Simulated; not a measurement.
# Ti3WC4: symmetry broken, then relaxed, part 2 of 4

This session takes Ti3WC4 and sets out to relax the cell and break the symmetry and see whether a relaxation comes back.

DFT PBEsol, scalar-relativistic, plane waves, PAW. The steps go on from the part before.

## (3) Rough relaxation on the coarse mesh

Contents of input.yaml:

```yaml
crystal:
  lattice:
    - [1.5346040886, 0.8860040836, 10.0578248456]
    - [-1.5346040886, 0.8860040836, 10.0578248456]
    - [0.0, -1.7720081673, 10.0578248456]
  atoms:
    - { symbol: Ti, position: [0.750592, 0.750592, 0.750592] }
    - { symbol: Ti, position: [0.5, 0.5, 0.5] }
    - { symbol: Ti, position: [0.249408, 0.249408, 0.249408] }
    - { symbol: W, position: [0.0, 0.0, 0.0] }
    - { symbol: C, position: [0.874872, 0.874872, 0.874872] }
    - { symbol: C, position: [0.624828, 0.624828, 0.624828] }
    - { symbol: C, position: [0.375172, 0.375172, 0.375172] }
    - { symbol: C, position: [0.125128, 0.125128, 0.125128] }
basis:
  ecutwfc: 420
kpoints:
  mp_grid: { grid: [6, 6, 6] }
hamiltonian:
  xc: pbesol
scf:
  occupations: { method: gaussian, width: 0.1 }
output:
  forces: true
  stress: true
  eigenvalues: true
relax:
  adjacent_minimum: "off"
  f_tol: 0.05
  max_steps: 80
  cell: { stress_tol: 0.5 }
```

Run with:

```bash
dft run input.yaml --threads 2 --pin off --max-ram 5120MiB --backend cpu --events-out ev --progress --plain --runs-dir out
```

The program printed:

```text
Warning: RAYON_NUM_THREADS=2 ignored (pool sized by the plan → 2); use --threads N
basis.fft_grid_basis auto: the FFT boxes are laid along the combinations [[1, 0, -1], [0, 1, -1], [0, 0, 1]] of the cell's own vectors, 3.069, 3.069 and 10.213 Å long. The dense box has 24×24×72 points. Along the cell's own vectors, as sized, it would have 72×72×72, 9.00 times as many. Of the 12 symmetry operations that the crystal satisfies within crystal.symmetry.tolerance (time reversal apart; of a slab, those that keep its plane) the dense box along the cell's own vectors carries 12, and the one as laid loses 8 of those. basis.fft_grid_basis: typed keeps the cell's own vectors: state it where this run's energies or levels are differenced outside the engine with another run's, or held beside a run that keeps those vectors.
Engine: dft, aarch64-unknown-linux-gnu
Pseudopotentials: kind: paw
Pseudopotential: Ti, paw, valence charge 12, recommended cutoff 420 eV (normal), Ti.paw
Pseudopotential: W, paw, valence charge 14, recommended cutoff 420 eV (normal), W.paw
Pseudopotential: C, paw, valence charge 4, recommended cutoff 420 eV (normal), C.paw
Functional definition: PBEsol
  exchange = pbesol_x
  correlation = pbesol_c
Crystal: 8 atoms, lattice volume = 82.052 Å³
Basis set: ecut = 420 eV, 1593 PW (Γ), FFT grids on a1−a3, a2−a3, a3, exchange–correlation on 48×48×144 points (8 copies of the dense FFT grid, shifted against one another)
Bands: 41, of which v1, the nominal top of the filled ones, is band 33 counted from 1 (32 counted from 0)
Symmetry: 12 space group operations
Space group: R-3m (ITA 166), of the structure as read, at distance tolerance 4.3e-5 Å
k-points: 32 of 216
Non-local potential: Ti, projectors of the file, l = 0: 3, l = 1: 2, l = 2: 3, l = 3: 1
Non-local potential: W, projectors of the file, l = 0: 3, l = 1: 2, l = 2: 2, l = 3: 1
Non-local potential: C, projectors of the file, l = 0: 2, l = 1: 2, l = 2: 1
PAW form: soft (Blöchl's): semilocal exchange-correlation on the pseudo side does not see the compensation charge
PAW frozen core: Ti, regenerated for the run's functional, and the local potential with it (the file was generated under x = pbe(κ = 0.804, μ = 0.2195149727645171), c = pbe(β = 0.06672455060314922))
PAW frozen core: W, regenerated for the run's functional, and the local potential with it (the file was generated under x = pbe(κ = 0.804, μ = 0.2195149727645171), c = pbe(β = 0.06672455060314922))
PAW frozen core: C, regenerated for the run's functional, and the local potential with it (the file was generated under x = pbe(κ = 0.804, μ = 0.2195149727645171), c = pbe(β = 0.06672455060314922))
PAW one-centre angular grid: Ti, 590 points (default); XC on 64 Gauss nodes
PAW one-centre angular grid: W, 590 points (default); XC on 64 Gauss nodes
PAW one-centre angular grid: C, 110 points (default); XC on 64 Gauss nodes
Initial density: superposition of atomic densities (neutral atoms: chi_scale 0, normalization atom), corrected by the library's trained network
Initial wavefunctions: pseudopotential atomic-orbital guess
Functional: x = pbesol(κ = 0.804, μ = 0.12345679012345678), c = pbesol(β = 0.046)
SCF iter   1: F=—  HF=-18670.774282 eV  |F-HF|=—  |Δ(HF+E_count)|=         —  Δρ=1.03e-2  dr2=4.14e-1  ethr=1.77e-3  ⟨swp⟩=4.0  Hψ=4935  notcnv=0
preconditioner: auto → Kerker (q_TF=auto, 2.631 Å⁻¹)  [metal: Δε(μ)=0.069 eV  Ē_g=7.123 eV  σ=0.100 eV  W_gap=0.36  n_scr=32 (ndim 8)  ℏωp=23.9 eV  f_vac=0.000  D(μ)=2.45/eV (n_scr^D=6)]
SCF iter   2: F=—  HF=-18670.748304 eV  |F-HF|=—  |Δ(HF+E_count)|=   2.60e-2  Δρ=5.10e-3  dr2=1.77e-1  ethr=6.27e-4  ⟨swp⟩=1.6  Hψ=1602  notcnv=0  defer=13
SCF iter   3: F=—  HF=-18670.734614 eV  |F-HF|=—  |Δ(HF+E_count)|=   1.37e-2  Δρ=1.13e-3  dr2=1.55e-2  ethr=2.68e-4  ⟨swp⟩=2.0  Hψ=1413  notcnv=0  defer=13
SCF iter   4: F=—  HF=-18670.733448 eV  |F-HF|=—  |Δ(HF+E_count)|=   1.17e-3  Δρ=4.96e-4  dr2=4.98e-4  ethr=2.34e-5  ⟨swp⟩=1.8  Hψ=1301  notcnv=0  defer=13
SCF iter   5: F=—  HF=-18670.733371 eV  |F-HF|=—  |Δ(HF+E_count)|=   7.73e-5  Δρ=1.73e-4  dr2=3.40e-5  ethr=7.55e-7  ⟨swp⟩=2.1  Hψ=1647  notcnv=0  defer=13
SCF iter   6: F=—  HF=-18670.733310 eV  |F-HF|=—  |Δ(HF+E_count)|=   6.09e-5  Δρ=4.27e-5  dr2=2.34e-6  ethr=5.15e-8  ⟨swp⟩=2.0  Hψ=1792  notcnv=0  defer=62
SCF iter   7: F=-18670.733310 eV  HF=-18670.733310 eV  |F-HF|=4.60e-8  |Δ(HF+E_count)|=   3.17e-7  Δρ=8.70e-6  dr2=8.57e-8  ethr=1.52e-10  ⟨swp⟩=8.4  Hψ=5750  notcnv=0
SCF 1 converged in 7 iterations: F = -18670.733310 eV  dr2 = 8.57e-8
relax step   1: F+E_penalty+E_count = -18670.73330977 eV  Δ(F+E_penalty+E_count) = +0.000e0 eV  max|allowed force component| = 2.168e-1 eV/Å  Δτ_max = 0.0000 Å  P = -8.319 GPa  Ω = 82.052 Å³  (7 SCF iters, dr2 threshold 1.00e-7 eV, accepted)
Crystal: 8 atoms, lattice volume = 79.542 Å³
Basis set: ecut = 420 eV, 1539 PW (Γ), FFT grids on a1−a3, a2−a3, a3, exchange–correlation on 48×48×144 points (8 copies of the dense FFT grid, shifted against one another)
Initial density: handed on by an earlier stage of this run
Initial wavefunctions: those handed on with the density
iter 1 solved again at ethr=8.38e-4 eV; its pass at ethr=3.10e-3 eV (dr2=5.53e-1 eV) is discarded
SCF iter   1: F=—  HF=-18670.843245 eV  |F-HF|=—  |Δ(HF+E_count)|=         —  Δρ=9.94e-3  dr2=5.57e-1  ethr=8.38e-4  ⟨swp⟩=1.1  Hψ=6715  notcnv=0
preconditioner: auto → Kerker (q_TF=auto, 2.645 Å⁻¹)  [metal: Δε(μ)=0.054 eV  Ē_g=7.350 eV  σ=0.100 eV  W_gap=0.28  n_scr=32 (ndim 8)  ℏωp=24.3 eV  f_vac=0.000  D(μ)=2.31/eV (n_scr^D=6)]
SCF iter   2: F=—  HF=-18670.816777 eV  |F-HF|=—  |Δ(HF+E_count)|=   2.65e-2  Δρ=4.73e-3  dr2=2.30e-1  ethr=8.38e-4  ⟨swp⟩=1.0  Hψ=1312  notcnv=0
SCF iter   3: F=—  HF=-18670.802452 eV  |F-HF|=—  |Δ(HF+E_count)|=   1.43e-2  Δρ=1.52e-3  dr2=2.16e-2  ethr=3.49e-4  ⟨swp⟩=1.9  Hψ=1668  notcnv=0  defer=7
SCF iter   4: F=—  HF=-18670.800731 eV  |F-HF|=—  |Δ(HF+E_count)|=   1.72e-3  Δρ=6.44e-4  dr2=1.11e-3  ethr=3.27e-5  ⟨swp⟩=1.5  Hψ=1345  notcnv=0  defer=7
SCF iter   5: F=—  HF=-18670.800536 eV  |F-HF|=—  |Δ(HF+E_count)|=   1.95e-4  Δρ=1.99e-4  dr2=4.00e-5  ethr=1.69e-6  ⟨swp⟩=2.0  Hψ=1706  notcnv=0  defer=7
SCF iter   6: F=—  HF=-18670.800466 eV  |F-HF|=—  |Δ(HF+E_count)|=   6.94e-5  Δρ=3.84e-5  dr2=2.04e-6  ethr=6.07e-8  ⟨swp⟩=2.0  Hψ=1835  notcnv=0  defer=7
SCF iter   7: F=-18670.800466 eV  HF=-18670.800466 eV  |F-HF|=1.12e-7  |Δ(HF+E_count)|=   2.38e-7  Δρ=1.33e-5  dr2=1.44e-7  ethr=1.21e-9  ⟨swp⟩=8.3  Hψ=5587  notcnv=0
SCF 2 converged in 7 iterations: F = -18670.800466 eV  dr2 = 1.44e-7
relax step   2: F+E_penalty+E_count = -18670.80046610 eV  Δ(F+E_penalty+E_count) = -6.716e-2 eV  max|allowed force component| = 1.519e-1 eV/Å  Δτ_max = 0.0082 Å  P = +0.829 GPa  Ω = 79.542 Å³  energy of the carried Pulay correction = +4.488e-3 eV  (7 SCF iters, dr2 threshold 8.00e-7 eV, accepted)
Crystal: 8 atoms, lattice volume = 79.677 Å³
iter 1 solved again at ethr=3.90e-5 eV; its pass at ethr=3.10e-3 eV (dr2=2.57e-2 eV) is discarded
SCF iter   1: F=—  HF=-18670.803984 eV  |F-HF|=—  |Δ(HF+E_count)|=         —  Δρ=2.05e-3  dr2=2.43e-2  ethr=3.90e-5  ⟨swp⟩=1.1  Hψ=5238  notcnv=0
preconditioner: auto → Kerker (q_TF=auto, 2.644 Å⁻¹)  [metal: Δε(μ)=0.085 eV  Ē_g=7.299 eV  σ=0.100 eV  W_gap=0.42  n_scr=32 (ndim 8)  ℏωp=24.3 eV  f_vac=0.000  D(μ)=2.22/eV (n_scr^D=6)]
SCF iter   2: F=—  HF=-18670.803029 eV  |F-HF|=—  |Δ(HF+E_count)|=   9.55e-4  Δρ=1.12e-3  dr2=1.06e-2  ethr=3.69e-5  ⟨swp⟩=1.0  Hψ=1312  notcnv=0
SCF iter   3: F=—  HF=-18670.802359 eV  |F-HF|=—  |Δ(HF+E_count)|=   6.70e-4  Δρ=2.55e-4  dr2=3.56e-4  ethr=1.61e-5  ⟨swp⟩=1.3  Hψ=1334  notcnv=0
SCF iter   4: F=—  HF=-18670.802285 eV  |F-HF|=—  |Δ(HF+E_count)|=   7.42e-5  Δρ=1.23e-4  dr2=2.68e-5  ethr=5.40e-7  ⟨swp⟩=2.2  Hψ=1606  notcnv=0
SCF iter   5: F=—  HF=-18670.802281 eV  |F-HF|=—  |Δ(HF+E_count)|=   4.26e-6  Δρ=3.67e-5  dr2=2.36e-6  ethr=4.06e-8  ⟨swp⟩=2.0  Hψ=1731  notcnv=0
SCF iter   6: F=-18670.802280 eV  HF=-18670.802280 eV  |F-HF|=4.27e-8  |Δ(HF+E_count)|=   4.17e-7  Δρ=9.34e-6  dr2=6.87e-8  ethr=1.21e-9  ⟨swp⟩=7.1  Hψ=5321  notcnv=0
SCF 3 converged in 6 iterations: F = -18670.802280 eV  dr2 = 6.87e-8
relax step   3: F+E_penalty+E_count = -18670.80228032 eV  Δ(F+E_penalty+E_count) = -1.814e-3 eV  max|allowed force component| = 3.620e-2 eV/Å  Δτ_max = 0.0103 Å  P = +0.118 GPa  Ω = 79.677 Å³  energy of the carried Pulay correction = +4.244e-3 eV  (6 SCF iters, dr2 threshold 8.00e-7 eV, accepted)
Crystal: 8 atoms, lattice volume = 79.725 Å³
iter 1 solved again at ethr=3.74e-6 eV; its pass at ethr=3.10e-3 eV (dr2=2.47e-3 eV) is discarded
SCF iter   1: F=—  HF=-18670.803143 eV  |F-HF|=—  |Δ(HF+E_count)|=         —  Δρ=5.94e-4  dr2=2.40e-3  ethr=3.74e-6  ⟨swp⟩=2.0  Hψ=6221  notcnv=0
preconditioner: auto → Kerker (q_TF=auto, 2.644 Å⁻¹)  [metal: Δε(μ)=0.080 eV  Ē_g=7.300 eV  σ=0.100 eV  W_gap=0.38  n_scr=32 (ndim 8)  ℏωp=24.2 eV  f_vac=0.000  D(μ)=2.14/eV (n_scr^D=6)]
SCF iter   2: F=—  HF=-18670.803054 eV  |F-HF|=—  |Δ(HF+E_count)|=   8.85e-5  Δρ=3.33e-4  dr2=1.01e-3  ethr=3.64e-6  ⟨swp⟩=1.0  Hψ=1312  notcnv=0
SCF iter   3: F=—  HF=-18670.802991 eV  |F-HF|=—  |Δ(HF+E_count)|=   6.37e-5  Δρ=7.49e-5  dr2=3.93e-5  ethr=1.53e-6  ⟨swp⟩=1.2  Hψ=1325  notcnv=0
SCF iter   4: F=—  HF=-18670.802954 eV  |F-HF|=—  |Δ(HF+E_count)|=   3.68e-5  Δρ=3.71e-5  dr2=4.28e-6  ethr=5.95e-8  ⟨swp⟩=1.4  Hψ=1340  notcnv=0
iter 5 did not close the SCF: its close was put off for the readings that it lacked (scf_convergence_deferred on its scf_iter line)
SCF iter   5: F=-18670.802953 eV  HF=-18670.802953 eV  |F-HF|=1.58e-7  |Δ(HF+E_count)|=   6.18e-7  Δρ=1.54e-5  dr2=2.20e-7  ethr=6.48e-9  ⟨swp⟩=2.0  Hψ=1704  notcnv=0
SCF iter   6: F=-18670.802953 eV  HF=-18670.802953 eV  |F-HF|=7.73e-9  |Δ(HF+E_count)|=   5.65e-8  Δρ=3.78e-6  dr2=1.28e-8  ethr=3.33e-10  ⟨swp⟩=2.7  Hψ=4639  notcnv=0
SCF 4 converged in 6 iterations: F = -18670.802953 eV  dr2 = 1.28e-8
relax step   4: F+E_penalty+E_count = -18670.80295322 eV  Δ(F+E_penalty+E_count) = -6.729e-4 eV  max|allowed force component| = 2.348e-2 eV/Å  Δτ_max = 0.0012 Å  P = -0.040 GPa  Ω = 79.725 Å³  energy of the carried Pulay correction = +4.157e-3 eV  (6 SCF iters, dr2 threshold 8.00e-7 eV, accepted)
Initial wavefunctions: pseudopotential atomic-orbital guess (no wavefunctions were taken with the density)
iter 1 solved again at ethr=2.73e-8 eV; its pass at ethr=3.10e-3 eV (dr2=1.81e-5 eV) is discarded
SCF iter   1: F=—  HF=-18670.799313 eV  |F-HF|=—  |Δ(HF+E_count)|=         —  Δρ=1.15e-4  dr2=2.01e-6  ethr=2.73e-8  ⟨swp⟩=3.5  Hψ=8639  notcnv=0
preconditioner: auto → Kerker (q_TF=auto, 2.644 Å⁻¹)  [metal: Δε(μ)=0.080 eV  Ē_g=7.301 eV  σ=0.100 eV  W_gap=0.39  n_scr=32 (ndim 8)  ℏωp=24.2 eV  f_vac=0.000  D(μ)=2.16/eV (n_scr^D=6)]
SCF iter   2: F=—  HF=-18670.799275 eV  |F-HF|=—  |Δ(HF+E_count)|=   3.77e-5  Δρ=6.06e-5  dr2=4.23e-7  ethr=3.04e-9  ⟨swp⟩=2.4  Hψ=1737  notcnv=0
SCF iter   3: F=—  HF=-18670.799276 eV  |F-HF|=—  |Δ(HF+E_count)|=   3.95e-7  Δρ=8.04e-6  dr2=9.26e-9  ethr=6.40e-10  ⟨swp⟩=2.0  Hψ=1796  notcnv=0
iter 4 did not close the SCF: its close was put off for the readings that it lacked (scf_convergence_deferred on its scf_iter line)
SCF iter   4: F=-18670.799276 eV  HF=-18670.799276 eV  |F-HF|=9.28e-10  |Δ(HF+E_count)|=   6.46e-9  Δρ=7.54e-7  dr2=1.10e-9  ethr=1.40e-11  ⟨swp⟩=2.9  Hψ=2321  notcnv=0
iter 5 did not close the SCF: its close was put off for the readings that it lacked (scf_convergence_deferred on its scf_iter line)
SCF iter   5: F=-18670.799276 eV  HF=-18670.799276 eV  |F-HF|=1.96e-10  |Δ(HF+E_count)|=  5.82e-11  Δρ=1.81e-7  dr2=2.17e-10  ethr=1.66e-12  ⟨swp⟩=1.3  Hψ=1331  notcnv=0
SCF iter   6: F=-18670.799276 eV  HF=-18670.799276 eV  |F-HF|=1.46e-11  |Δ(HF+E_count)|=  1.82e-11  Δρ=8.53e-8  dr2=1.72e-11  ethr=1.00e-12  ⟨swp⟩=2.0  Hψ=3090  notcnv=0
SCF 5 converged in 6 iterations: F = -18670.799276 eV  dr2 = 1.72e-11
relax step   5: F+E_penalty+E_count = -18670.79927564 eV  Δ(F+E_penalty+E_count) = +3.678e-3 eV  max|allowed force component| = 2.347e-2 eV/Å  Δτ_max = 0.0000 Å  P = -0.102 GPa  Ω = 79.725 Å³  stress off target by 1.93e-1 GPa  SCF on the basis re-selected at this cell (its energy is not comparable with the rows above)  (6 SCF iters)
basis re-selected at this cell: Δ(F+E_penalty+E_count) = +3.678e-3 eV, ΔP = -0.062 GPa vs the last step (what re-selecting the basis moved, of the pressure what is left beyond the Pulay correction that the steps carried, after the strain that the cell walked since its last selection, with what the two solves' SCF thresholds leave and, on support functions, any second-order correction that the steps lacked; it is no measure of the basis error at this ecutwfc). This SCF's stress stands 1.93e-1 GPa from its target on what of the cell is left free (relax.cell.stress_tol is 5.00e-1 GPa) and its largest allowed force component is 2.35e-2 eV/Å (relax.f_tol is 5.00e-2 eV/Å): within both
SCF converged after 6 iterations
Free energy (F): -18670.799276 eV
Harris-Foulkes:  -18670.799276 eV  (|F-HF|=1.46e-11)
Internal energy: -18670.788480 eV  (E = F + TS)
E sigma→0 (E₀):  -18670.793878 eV
Entropy (-TS):   -0.010795 eV (-1.349 meV/atom)
Fermi energy:    17.179165 eV
--- Per-component energies (eV) ---
  E_band       = -371.136107
  E_kinetic    = 1632.782396
  E_local      = -2944.085809  (includes V_loc(G=0)·N_el)
  E_nonlocal   = 128.628321
  E_hartree    = 1161.410492
  E_xc         = -754.997513
  E_vxc        = -852.286534  (∫ρ·V_xc dr)
  E_paw        = -11880.133098  (= ΣΔE_a)
  E_vpaw       = -658.995904  (= ΣTr[D̂ρ^β])
  E_aug_tail   = 0.000358  (compensation charges beyond the density's cutoff)
  E_ewald      = -6015.117976
  E_core_change = 0.724347  (= ΣΔE_core)
  E_smearing   = -0.010795  (= −TS)
  E_closure    = 0.000000  (closes the sum)
  Σ components = -18670.799276   (vs F -18670.799276, Δ=0.00e0)
--- Forces (eV/Å), atoms counted from 1 ---
  atom   1  Ti    -0.00000000    -0.00000000     0.01017866
  atom   2  Ti     0.00000000     0.00000000     0.00000000
  atom   3  Ti     0.00000000     0.00000000    -0.01017866
  atom   4  W      0.00000000     0.00000000    -0.00000000
  atom   5  C     -0.00000000    -0.00000000     0.02347105
  atom   6  C      0.00000000    -0.00000000     0.02079989
  atom   7  C     -0.00000000     0.00000000    -0.02079989
  atom   8  C      0.00000000     0.00000000    -0.02347105
  max |Σ_I F_I| component: 3.47e-18 eV/Å
--- Stress (GPa, compression-positive) ---
       -0.056393       0.000000       0.000000
        0.000000      -0.056393       0.000000
        0.000000       0.000000      -0.192839
  P = ⅓ Tr σ = -0.1019 GPa (-1.019 kbar)
--- Band table (eV; the first three rows and the last of 32) ---
  k-point 0: bands = ["-57.7604", "-39.5946", "-39.5916", "-39.2999", "-22.0480", "-21.8487", "-21.8487", "-16.1558", "-16.0717", "-15.7777", "-15.7777", "-15.7766", "-15.7766", "-15.6511", "-15.4918", "-15.4918", "2.8567", "5.1766", "5.2277", "7.5646", "9.6587", "12.1113", "12.1113", "12.9767", "13.5126", "14.4808", "14.4808", "14.6925", "14.6925", "16.2545", "16.2545", "16.8381", "17.7168", "17.9228", "17.9228", "17.9432", "17.9432", "18.2923", "18.2923", "18.3816", "18.3816"]
  k-point 1: bands = ["-57.7521", "-39.5800", "-39.5776", "-39.2867", "-22.0232", "-21.9918", "-21.8814", "-16.1218", "-16.0562", "-15.8934", "-15.8848", "-15.8034", "-15.8001", "-15.6385", "-15.5907", "-15.5136", "3.5004", "5.3632", "5.7180", "7.2634", "10.3007", "11.5900", "12.4531", "12.8147", "13.2120", "13.7707", "14.1247", "14.5293", "14.9855", "15.0064", "15.4683", "15.7263", "16.7235", "17.2951", "17.3755", "18.1961", "18.6434", "18.8349", "18.9129", "19.4304", "19.6493"]
  k-point 2: bands = ["-57.7353", "-39.5505", "-39.5495", "-39.2602", "-22.2692", "-21.9728", "-21.9464", "-16.1240", "-16.0938", "-16.0558", "-16.0174", "-15.8542", "-15.8471", "-15.7683", "-15.6321", "-15.5570", "4.8128", "5.6971", "6.6767", "7.1939", "10.4583", "11.5202", "11.9002", "12.5146", "12.5808", "13.1774", "13.4672", "14.0113", "14.2393", "14.6048", "14.7704", "15.8555", "16.0087", "17.5856", "18.1010", "18.3632", "19.0196", "19.2409", "19.4389", "19.7310", "19.8299"]
  k-point 31: bands = ["-57.7604", "-39.5947", "-39.5914", "-39.2999", "-22.0480", "-21.8487", "-21.8487", "-16.1659", "-16.0591", "-15.7779", "-15.7779", "-15.7764", "-15.7764", "-15.6536", "-15.4918", "-15.4918", "2.8958", "4.5874", "6.3998", "6.6758", "10.4050", "11.6751", "12.1264", "12.1264", "14.0410", "14.0410", "15.0908", "15.7124", "15.7226", "15.7226", "16.1075", "16.1075", "16.5280", "16.5280", "17.7574", "17.7574", "18.2579", "18.7306", "18.8824", "18.8824", "19.3700"]
--- Relaxed structure (4 steps of the walk, 4 accepted, 1 SCFs on fresh bases) ---
  F+E_penalty+E_count = -18670.79927564 eV   max|allowed force component| = 2.347e-2 eV/Å   (the final SCF, on the basis selected at the relaxed cell)
  cell:  # Å, volume = 79.7248 Å³
    - [1.5190015096350242, 0.8769959304706999, 9.974396181696887]
    - [-1.5190015096350242, 0.8769959304706999, 9.974396181696887]
    - [2.75451573135599e-33, -1.7539918609909857, 9.974396181692528]
  atoms:
    - { symbol: Ti, position: [0.7509366578734812, 0.7509366578734812, 0.7509366578734812] }
    - { symbol: Ti, position: [0.5000000000000001, 0.5000000000000001, 0.49999999999999994] }
    - { symbol: Ti, position: [0.24906334212651873, 0.24906334212651873, 0.2490633421265187] }
    - { symbol: W, position: [1.1677995705502e-20, 1.1677995705501884e-20, 1.1677995705200321e-20] }
    - { symbol: C, position: [0.8749824601372307, 0.8749824601372307, 0.8749824601372307] }
    - { symbol: C, position: [0.6248617109871049, 0.6248617109871049, 0.6248617109871047] }
    - { symbol: C, position: [0.3751382890128953, 0.3751382890128953, 0.37513828901289525] }
    - { symbol: C, position: [0.1250175398627692, 0.1250175398627692, 0.12501753986276917] }
```

Run time: 18 s. Hardware: 2 threads of Arm Neoverse V1, shared host; peak memory 0.45 GiB.

The steps of the relaxation:

```csv
step,E - E(step 1) (eV/cell),largest force component (eV/Å),pressure (GPa),volume (Å³)
1,0.0000,0.2168,-8.32,82.05
2,-0.0672,0.1519,0.83,79.54
3,-0.0690,0.0362,0.12,79.68
4,-0.0696,0.0235,-0.04,79.72
5,-0.0660,0.0235,-0.10,79.72
```

Step 1 is the start. Step 5 repeats the geometry before it on a plane-wave basis chosen anew for that cell, so its energy need not be comparable with the rows above.

Lengths and angles in the start's conventional setting:

|  | before | after | change |
| --- | --- | --- | --- |
| a (Å) | 3.069 | 3.038 | -1.0 % |
| b (Å) | 3.069 | 3.038 | -1.0 % |
| c (Å) | 30.173 | 29.923 | -0.8 % |
| volume (Å³/atom) | 10.26 | 9.97 | -2.8 % |
| shortest distance (Å) | 2.165 | 2.136 | -1.3 % |
| space group (0.01 Å) | R-3m | R-3m | same |

The run keeps the 12 symmetry operations of the start, so it could not have lowered the symmetry.

(Part 2 of 4 ends here.)
